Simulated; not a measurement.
# H2Br+ (singlet): correlated methods under varied settings at distance Br1–H2 = 1.559 Å

What do other methods and options give for H2Br+ (singlet) at this geometry, and how long do they take?

Computed with an electronic-structure code, Gaussian basis. Level: the settings change from run to run.

24 further runs of the same task are left out: 21 that didn't finish, 3 set aside as unsound or not needed. Runs told in other sessions of the task aren't counted.

## 1. The system

The geometry derives from a PBE0/def2-TZVP stationary point (not a proven minimum). One bond is set to the value named and the two fragments are kept rigid. No spin-orbit coupling is included. The filled d shell of Br may be among the frozen orbitals whatever the setting's name suggests.

3 atoms, charge 1, spin multiplicity 1.

Atoms are counted from 1 here; the program's logs count them from 0.

Bond lengths: Br1–H2 1.559 Å, Br1–H3 1.447 Å. Angles: H2–Br1–H3 92.5°.

## 2. CCSDT on UHF/def2-mTZVP

Input file in.yaml:

```yaml
crystal:
  periodic: [false, false, false]
  atoms:
    - {symbol: Br, position_ang: [0.000000, -0.025568, 0.000994]}
    - {symbol: H, position_ang: [0.000000, 1.052048, -1.125605]}
    - {symbol: H, position_ang: [0.000000, 0.974807, 1.046841]}
basis:
  gaussian: {orbitals: def2-mTZVP}
total_charge: 1
magnetization: {spin_polarized: true, initial_magnetization: 0}
correlation: {method: ccsdt, electrons: outside_noble_gas}
accuracy: high
```

Command:

```sh
$ dft run in.yaml --threads 1 --pin off --events-out ev --progress --plain --max-ram 2393MiB
```

Standard output (excerpt; [...] marks lines left out):

```text
Functional definition: HF
  name "HF"
  cite "Fock, Z. Phys. 61, 126 (1930) doi:10.1007/BF01340294"
  parent pbe
[...]
681 factors; integrals over basis functions are off by at most 4.9e-9 eV
[...]
mean field -70020.49570350 eV, -2573.2057555072 hartree, gradient 3.0e-8 eV, S^2 0.000000; 0 other end points of the search recorded, 0 dependent functions left out
14 core orbitals not correlated: weight in the atoms' cores, before any rotation towards them, 1.000 or more for the frozen orbitals, at most 0.000 for the correlated occupied ones
reference -70020.49570350 eV, -2573.2057555072 hartree; 4, 4 occupied and 24, 24 virtual orbitals, 681 factors
second order -3.63867163 eV of doubles, -0.00000000 eV of singles
cycle   1  -4.03539297 eV  change   -4.0e-1 eV  update   5.2e-2
[...]
cycle  19  -4.29391417 eV  change  -1.6e-10 eV  update  1.4e-10
Total energy: -70024.78961768 eV, -2573.3635539425 hartree
```

Run time: 2.4 s. Hardware: 1 thread of AMD EPYC 9B14, shared host.

From the report: ⟨S²⟩ of the determinant 0.000 (pure singlet: 0.00); correlation -4.2939 eV; T1 0.008; largest double amplitude 0.07.

## 3. NEVPT2(4,5)/6-31G*

Input file in.yaml:

```yaml
crystal:
  periodic: [false, false, false]
  atoms:
    - {symbol: Br, position_ang: [0.000000, -0.025568, 0.000994]}
    - {symbol: H, position_ang: [0.000000, 1.052048, -1.125605]}
    - {symbol: H, position_ang: [0.000000, 0.974807, 1.046841]}
basis:
  gaussian: {orbitals: "6-31G*"}
total_charge: 1
correlation: {method: sc_nevpt2, electrons: all, active_space: {window: {electrons: 4, orbitals: 5}}}
output: {forces: true}
```

Launched as before.

Standard output (excerpt; [...] marks lines left out):

```text
Functional definition: HF
  name "HF"
  cite "Fock, Z. Phys. 61, 126 (1930) doi:10.1007/BF01340294"
  parent pbe
[...]
395 factors; integrals over basis functions are off by at most 6.6e-4 eV
[...]
mean field -70012.04776148 eV, -2572.8952993639 hartree, gradient 2.0e-6 eV, S^2 0.000000; 0 other end points of the search recorded, 0 dependent functions left out
reference -70012.04776148 eV, -2572.8952993639 hartree; 18, 18 occupied and 21, 21 virtual orbitals, 395 factors
state -70013.25234865 eV, -2572.9395671261 hartree
state -70013.25234865 eV, -2572.9395671261 hartree; corrected -70021.10519559 eV, -2573.2281539281 hartree
state -70013.15194689 eV, -2572.9358774294 hartree
state -70013.15194689 eV, -2572.9358774294 hartree; corrected -70020.97859791 eV, -2573.2235015492 hartree
state -70013.25234865 eV, -2572.9395671261 hartree; corrected -70021.10519559 eV, -2573.2281539281 hartree
[...]
Total energy: -70021.10519559 eV, -2573.2281539281 hartree
Atom 0 at     0.000000    -0.025568     0.000994 Å, force    -0.000000     1.110173    -1.444048 eV/Å
Atom 1 at     0.000000     1.052048    -1.125605 Å, force     0.000000    -1.245160     1.286657 eV/Å
Atom 2 at     0.000000     0.974807     1.046841 Å, force     0.000000     0.134987     0.157391 eV/Å
Dipole moment:     0.000000     0.460576    -0.027979 e Å
```

It took 1.4 s on 1 thread of AMD EPYC 9B14, shared host.

From the report: 100 determinants; active occupations 1.97, 1.96, 0.04, 0.03, 0.01.

## 4. CASSCF(4,2)/def2-SVP

Input file in.yaml:

```yaml
crystal:
  periodic: [false, false, false]
  atoms:
    - {symbol: Br, position_ang: [0.000000, -0.025568, 0.000994]}
    - {symbol: H, position_ang: [0.000000, 1.052048, -1.125605]}
    - {symbol: H, position_ang: [0.000000, 0.974807, 1.046841]}
basis:
  gaussian: {orbitals: def2-SVP, point_charges: [{charge: 1.00, position_ang: [3.547, 0.318, -0.015]}]}
total_charge: 1
correlation: {active_space: {window: {electrons: 4, orbitals: 2}}}
accuracy: high
scf: {lower_state_search: off}
```

Launched as before.

Standard output:

```text
Functional definition: HF
  name "HF"
  cite "Fock, Z. Phys. 61, 126 (1930) doi:10.1007/BF01340294"
  parent pbe
  exchange = exact_x
  correlation = 0
these checks for a lower state are left out or cut short: stability, starts, cluster_reference, orbital_swaps, neighbouring_geometries, increment
730 factors; integrals over basis functions are off by at most 4.7e-9 eV
mean field evaluation 1: about -70007.6829 eV, gradient 1.7e1 eV
mean field evaluation 2: about -70007.7016 eV, gradient 1.7e1 eV
mean field evaluation 4: about -70008.5503 eV, gradient 1.5e0 eV
mean field evaluation 8: about -70008.5633 eV, gradient 1.8e-5 eV
mean field -70008.56332529 eV, -2572.7672486959 hartree, gradient 1.0e-8 eV, S^2 0.000000; 0 other end points of the search recorded, 0 dependent functions left out
reference -70008.56332529 eV, -2572.7672486959 hartree; 18, 18 occupied and 24, 24 virtual orbitals, 730 factors
state -70008.56332529 eV, -2572.7672486959 hartree
Total energy: -70008.56332529 eV, -2572.7672486959 hartree
Checks for a lower state left out: stability, starts, cluster_reference, orbital_swaps, neighbouring_geometries, increment
```

Wall time 0.33 s (1 thread of AMD EPYC 9B14, shared host).

From the report: 1 determinant; active occupations 2.00, 2.00. With so small a space the active step adds no correlation: the energy is the mean field's.

## 5. CCSDT(Q)/B on RHF/def2-TZVP

Input file in.yaml:

```yaml
crystal:
  periodic: [false, false, false]
  atoms:
    - {symbol: Br, position_ang: [0.000000, -0.025568, 0.000994]}
    - {symbol: H, position_ang: [0.000000, 1.052048, -1.125605]}
    - {symbol: H, position_ang: [0.000000, 0.974807, 1.046841]}
basis:
  gaussian: {orbitals: def2-TZVP}
total_charge: 1
magnetization: {spin_polarized: false}
correlation: {method: ccsdt_q_b, electrons: outside_noble_gas}
```

Launched as before.

Standard output (excerpt; [...] marks lines left out):

```text
Functional definition: HF
  name "HF"
  cite "Fock, Z. Phys. 61, 126 (1930) doi:10.1007/BF01340294"
  parent pbe
[...]
739 factors; integrals over basis functions are off by at most 1.9e-7 eV
[...]
mean field -70020.86581010 eV, -2573.2193566737 hartree, gradient 1.5e-6 eV, S^2 0.000000; 1 other end points of the search recorded, 0 dependent functions left out
14 core orbitals not correlated: weight in the atoms' cores, before any rotation towards them, 1.000 or more for the frozen orbitals, at most 0.000 for the correlated occupied ones
reference -70020.86581010 eV, -2573.2193566737 hartree; 4, 4 occupied and 42, 42 virtual orbitals, 739 factors
second order -4.70601120 eV of doubles, -0.00000000 eV of singles
cycle   1  -5.16488815 eV  change   -4.6e-1 eV  update   5.7e-2
[...]
cycle  12  -5.52062742 eV  change   -8.4e-7 eV  update   2.1e-7
perturbative correction -0.00682566 eV, -0.0002508382 hartree
Total energy: -70026.39326318 eV, -2573.4224868276 hartree
```

Wall time 4.4 s (1 thread of AMD EPYC 9B14, shared host).

From the report: correlation -5.5275 eV; T1 0.008; largest double amplitude 0.07.

## 6. CCSD(T)/6-31G

Changes to in.yaml since step 5:

```diff
@@ -7,5 +7,6 @@
 basis:
-  gaussian: {orbitals: def2-TZVP}
+  gaussian: {orbitals: 6-31G}
 total_charge: 1
 magnetization: {spin_polarized: false}
-correlation: {method: ccsdt_q_b, electrons: outside_noble_gas}
+hamiltonian: {xc: {name: PBE0}}
+correlation: {method: ccsd_t, electrons: all}
```

Same command.

Standard output (excerpt; [...] marks lines left out):

```text
Functional definition: PBE0
  name "PBE0"
  cite "Adamo & Barone, J. Chem. Phys. 110, 6158 (1999) doi:10.1063/1.478522"
  cite "Perdew, Burke & Ernzerhof, Phys. Rev. Lett. 77, 3865 (1996) doi:10.1103/PhysRevLett.77.3865"
  parent pbe
[...]
323 factors; integrals over basis functions are off by at most 7.4e-4 eV
[...]
mean field -70049.86540413 eV, -2574.2850720976 hartree, gradient 2.3e-6 eV, S^2 0.000000; 0 other end points of the search recorded, 0 dependent functions left out
reference -70009.75515157 eV, -2572.8110475036 hartree; 18, 18 occupied and 15, 15 virtual orbitals, 323 factors
second order -6.69631328 eV of doubles, -0.13095207 eV of singles
cycle   1  -6.55265135 eV  change    2.7e-1 eV  update   5.1e-2
[...]
cycle   7  -6.77403808 eV  change    3.8e-5 eV  update   1.6e-5
perturbative correction -0.05956684 eV, -0.0021890409 hartree
Total energy: -70016.58875648 eV, -2573.0621778523 hartree
```

Run time: 0.69 s. Hardware: 1 thread of AMD EPYC 9B14, shared host.

From the report: correlation -6.8336 eV; T1 0.006; largest double amplitude 0.07. The orbitals are Kohn-Sham ones, so correlation energy and T1 don't compare with those on Hartree-Fock orbitals.

## 7. BCCD on UHF/6-31G

Changes to in.yaml since step 6:

```diff
@@ -9,4 +9,3 @@
 total_charge: 1
-magnetization: {spin_polarized: false}
-hamiltonian: {xc: {name: PBE0}}
-correlation: {method: ccsd_t, electrons: all}
+magnetization: {spin_polarized: true, initial_magnetization: 0}
+correlation: {method: bccd, electrons: outside_noble_gas, diis_vectors: 12}
```

The command is unchanged.

Standard output (excerpt; [...] marks lines left out):

```text
Functional definition: HF
  name "HF"
  cite "Fock, Z. Phys. 61, 126 (1930) doi:10.1007/BF01340294"
  parent pbe
[...]
323 factors; integrals over basis functions are off by at most 7.4e-4 eV
[...]
mean field -70009.89536823 eV, -2572.8162003708 hartree, gradient 2.5e-6 eV, S^2 0.000000; 0 other end points of the search recorded, 0 dependent functions left out
14 core orbitals not correlated: weight in the atoms' cores, before any rotation towards them, 1.000 or more for the frozen orbitals, at most 0.000 for the correlated occupied ones
reference -70009.89536823 eV, -2572.8162003708 hartree; 4, 4 occupied and 15, 15 virtual orbitals, 323 factors
second order -1.55365791 eV of doubles, -0.00000000 eV of singles
cycle   1  -1.83708886 eV  change   -2.8e-1 eV  update   4.7e-2
[...]
cycle   7  -1.98208575 eV  change   -4.8e-6 eV  update   9.6e-6
Total energy: -70011.87745397 eV, -2572.8890406786 hartree
```

Run time: 0.48 s. Hardware: 1 thread of AMD EPYC 9B14, shared host.

From the report: ⟨S²⟩ of the determinant 0.000 (pure singlet: 0.00); correlation -1.9821 eV; largest double amplitude 0.08.

## 8. NEVPT2(8,5)/6-31G

Changes to in.yaml since step 7:

```diff
@@ -9,3 +9,4 @@
 total_charge: 1
-magnetization: {spin_polarized: true, initial_magnetization: 0}
-correlation: {method: bccd, electrons: outside_noble_gas, diis_vectors: 12}
+hamiltonian: {pseudopotentials: {relativity: none}}
+correlation: {method: sc_nevpt2, electrons: all, active_space: {window: {electrons: 8, orbitals: 5}}}
+output: {forces: true}
```

Launched as before.

Standard output (excerpt; [...] marks lines left out):

```text
Functional definition: HF
  name "HF"
  cite "Fock, Z. Phys. 61, 126 (1930) doi:10.1007/BF01340294"
  parent pbe
[...]
323 factors; integrals over basis functions are off by at most 7.4e-4 eV
[...]
mean field -70009.89536823 eV, -2572.8162003708 hartree, gradient 3.5e-6 eV, S^2 0.000000; 0 other end points of the search recorded, 0 dependent functions left out
reference -70009.89536823 eV, -2572.8162003708 hartree; 18, 18 occupied and 15, 15 virtual orbitals, 323 factors
state -70010.51023460 eV, -2572.8387962935 hartree
state -70010.51023460 eV, -2572.8387962935 hartree; corrected -70016.53031291 eV, -2573.0600300905 hartree
[...]
Total energy: -70016.53031291 eV, -2573.0600300905 hartree
Atom 0 at     0.000000    -0.025568     0.000994 Å, force    -0.000000     1.057334    -1.036831 eV/Å
Atom 1 at     0.000000     1.052048    -1.125605 Å, force    -0.000000    -1.018065     0.888930 eV/Å
Atom 2 at     0.000000     0.974807     1.046841 Å, force     0.000000    -0.039269     0.147901 eV/Å
Dipole moment:     0.000000     0.528407     0.002472 e Å
```

It took 0.54 s on 1 thread of AMD EPYC 9B14, shared host.

From the report: 17 determinants; active occupations 2.00, 2.00, 2.00, 1.96, 0.04.

## 9. CCSDT(Q) on UHF/6-31G

Changes to in.yaml since step 8:

```diff
@@ -9,4 +9,5 @@
 total_charge: 1
-hamiltonian: {pseudopotentials: {relativity: none}}
-correlation: {method: sc_nevpt2, electrons: all, active_space: {window: {electrons: 8, orbitals: 5}}}
+magnetization: {spin_polarized: true, initial_magnetization: 0}
+hamiltonian: {pseudopotentials: {relativity: scalar}}
+correlation: {method: ccsdt_q, electrons: outside_noble_gas}
 output: {forces: true}
```

Same command.

Standard output:

```text
Functional definition: HF
  name "HF"
  cite "Fock, Z. Phys. 61, 126 (1930) doi:10.1007/BF01340294"
  parent pbe
  exchange = exact_x
  correlation = 0
518 factors; integrals over basis functions are off by at most 9.5e-8 eV
mean field evaluation 1: about -70691.6344 eV, gradient 1.5e1 eV
mean field evaluation 2: about -70691.6384 eV, gradient 1.5e1 eV
mean field evaluation 4: about -70692.6567 eV, gradient 7.8e-1 eV
mean field evaluation 8: about -70692.6600 eV, gradient 3.9e-4 eV
mean field evaluation 16: about -70692.6600 eV, gradient 4.4e-6 eV
mean field -70692.66003644 eV, -2597.9073391333 hartree, gradient 4.4e-6 eV, S^2 0.000000; 0 other end points of the search recorded, 0 dependent functions left out
14 core orbitals not correlated: weight in the atoms' cores, before any rotation towards them, 0.999 or more for the frozen orbitals, at most 0.000 for the correlated occupied ones
reference -70692.66003644 eV, -2597.9073391333 hartree; 4, 4 occupied and 15, 15 virtual orbitals, 518 factors
second order -1.55795725 eV of doubles, -0.00000000 eV of singles
cycle   1  -1.83784540 eV  change   -2.8e-1 eV  update   4.9e-2
cycle   2  -2.00231548 eV  change   -1.6e-1 eV  update   2.0e-2
cycle   3  -2.01150209 eV  change   -9.2e-3 eV  update   3.7e-3
cycle   4  -2.01103177 eV  change    4.7e-4 eV  update   1.1e-3
cycle   5  -2.01105133 eV  change   -2.0e-5 eV  update   3.2e-4
cycle   6  -2.01101019 eV  change    4.1e-5 eV  update   6.3e-5
cycle   7  -2.01103805 eV  change   -2.8e-5 eV  update   1.6e-5
cycle   8  -2.01104105 eV  change   -3.0e-6 eV  update   3.6e-6
cycle   9  -2.01103926 eV  change    1.8e-6 eV  update   9.5e-7
cycle  10  -2.01103930 eV  change   -4.1e-8 eV  update   2.6e-7
perturbative correction -0.00046376 eV, -0.0000170428 hartree
the calculation of the forces begins
Total energy: -70694.67153951 eV, -2597.9812605075 hartree
Relativity: scalar
Atom 0 at     0.000000    -0.025568     0.000994 Å, force    -0.000000     0.840986    -1.307907 eV/Å
Atom 1 at     0.000000     1.052048    -1.125605 Å, force     0.000000    -1.041093     0.955168 eV/Å
Atom 2 at     0.000000     0.974807     1.046841 Å, force     0.000000     0.200107     0.352739 eV/Å
Dipole moment:    -0.000000     0.508482    -0.017286 e Å
```

Wall time 7.5 s (1 thread of AMD EPYC 9B14, shared host).

From the report: ⟨S²⟩ of the determinant 0.000 (pure singlet: 0.00); correlation -2.0115 eV; T1 0.010; largest double amplitude 0.08.

## 10. BCCD(T)/6-31G

Input file in.yaml:

```yaml
crystal:
  periodic: [false, false, false]
  atoms:
    - {symbol: Br, position_ang: [0.000000, -0.025568, 0.000994]}
    - {symbol: H, position_ang: [0.000000, 1.052048, -1.125605]}
    - {symbol: H, position_ang: [0.000000, 0.974807, 1.046841]}
basis:
  gaussian: {orbitals: 6-31G}
total_charge: 1
magnetization: {spin_polarized: false}
hamiltonian: {xc: {name: r2SCAN}}
correlation: {method: bccd_t, electrons: outside_noble_gas}
accuracy: high
scf: {lower_state_search: off}
```

The command is unchanged.

Standard output (excerpt; [...] marks lines left out):

```text
Functional definition: r2SCAN
  name "r2SCAN"
  cite "Furness, Kaplan, Ning, Perdew & Sun, J. Phys. Chem. Lett. 11, 8208 (2020) doi:10.1021/acs.jpclett.0c02405"
  cite "Furness, Kaplan, Ning, Perdew & Sun, J. Phys. Chem. Lett. 11, 9248 (2020) doi:10.1021/acs.jpclett.0c03077"
  parent r2scan
[...]
508 factors; integrals over basis functions are off by at most 3.9e-9 eV
[...]
mean field -70057.17989341 eV, -2574.5538746208 hartree, gradient 2.6e-8 eV, S^2 0.000000; 0 other end points of the search recorded, 0 dependent functions left out
14 core orbitals not correlated: weight in the atoms' cores, before any rotation towards them, 1.000 or more for the frozen orbitals, at most 0.000 for the correlated occupied ones
reference -70009.73908624 eV, -2572.8104571138 hartree; 4, 4 occupied and 15, 15 virtual orbitals, 508 factors
second order -1.59688992 eV of doubles, -0.08448850 eV of singles
cycle   1  -1.94216655 eV  change   -2.6e-1 eV  update   4.3e-2
[...]
cycle  18  -2.07660147 eV  change   3.0e-10 eV  update  5.6e-10
perturbative correction -0.01904269 eV, -0.0006998061 hartree
Total energy: -70011.83473040 eV, -2572.8874706162 hartree
Checks for a lower state left out: stability, starts, cluster_reference, orbital_swaps, neighbouring_geometries, increment
```

Run time: 1.3 s. Hardware: 1 thread of AMD EPYC 9B14, shared host.

From the report: correlation -2.0956 eV; largest double amplitude 0.08.

## 11. The runs in one table

Where basis and cores are those of an earlier FCI/6-31G run (-70011.9004 eV), and the records show the same count of frozen orbitals and kind of state, the miss against it is given; a blank cell means that this couldn't be shown.

```csv
level,correlated,functions,energy (eV),from FCI (meV),time
CCSDT on UHF/def2-mTZVP,outside noble gas,42,-70024.7896,,2.4 s
"NEVPT2(4,5)/6-31G*",all,39,-70021.1052,,1.4 s
"CASSCF(4,2)/def2-SVP (beside a point charge)",,42,-70008.5633,,0.33 s
CCSDT(Q)/B on RHF/def2-TZVP,outside noble gas,60,-70026.3933,,4.4 s
CCSD(T)/6-31G (on PBE0 orbitals),all,33,-70016.5888,,0.69 s
BCCD on UHF/6-31G,outside noble gas,33,-70011.8775,22.9,0.48 s
"NEVPT2(8,5)/6-31G",all,33,-70016.5303,,0.54 s
CCSDT(Q) on UHF/6-31G (relativity set),outside noble gas,33,-70694.6715,,7.5 s
BCCD(T)/6-31G (on r2SCAN orbitals),outside noble gas,33,-70011.8347,65.7,1.3 s
```

## 12. Summary of results

| quantity | value |
| --- | --- |
| runs | 9 |
| quickest | CASSCF(4,2)/def2-SVP (beside a point charge), 0.33 s |
| slowest | CCSDT(Q) on UHF/6-31G (relativity set), 7.5 s |

**Reading.** Total energies in different bases, with other cores or another treatment of relativity can't be set against each other. «valence» and «outside noble gas» are the program's key words; the logs give how many orbitals each freezes, and for Ga to Kr the 3d shell needn't follow the word's plain sense. CCSDT(Q) on UHF/6-31G (relativity set) took 23 times as long as CASSCF(4,2)/def2-SVP (beside a point charge); the jobs differ in more than the method. Among the correlated runs with a miss given, it spans +23 to +66 meV. Cores frozen from Kohn-Sham orbitals shift the total energy.
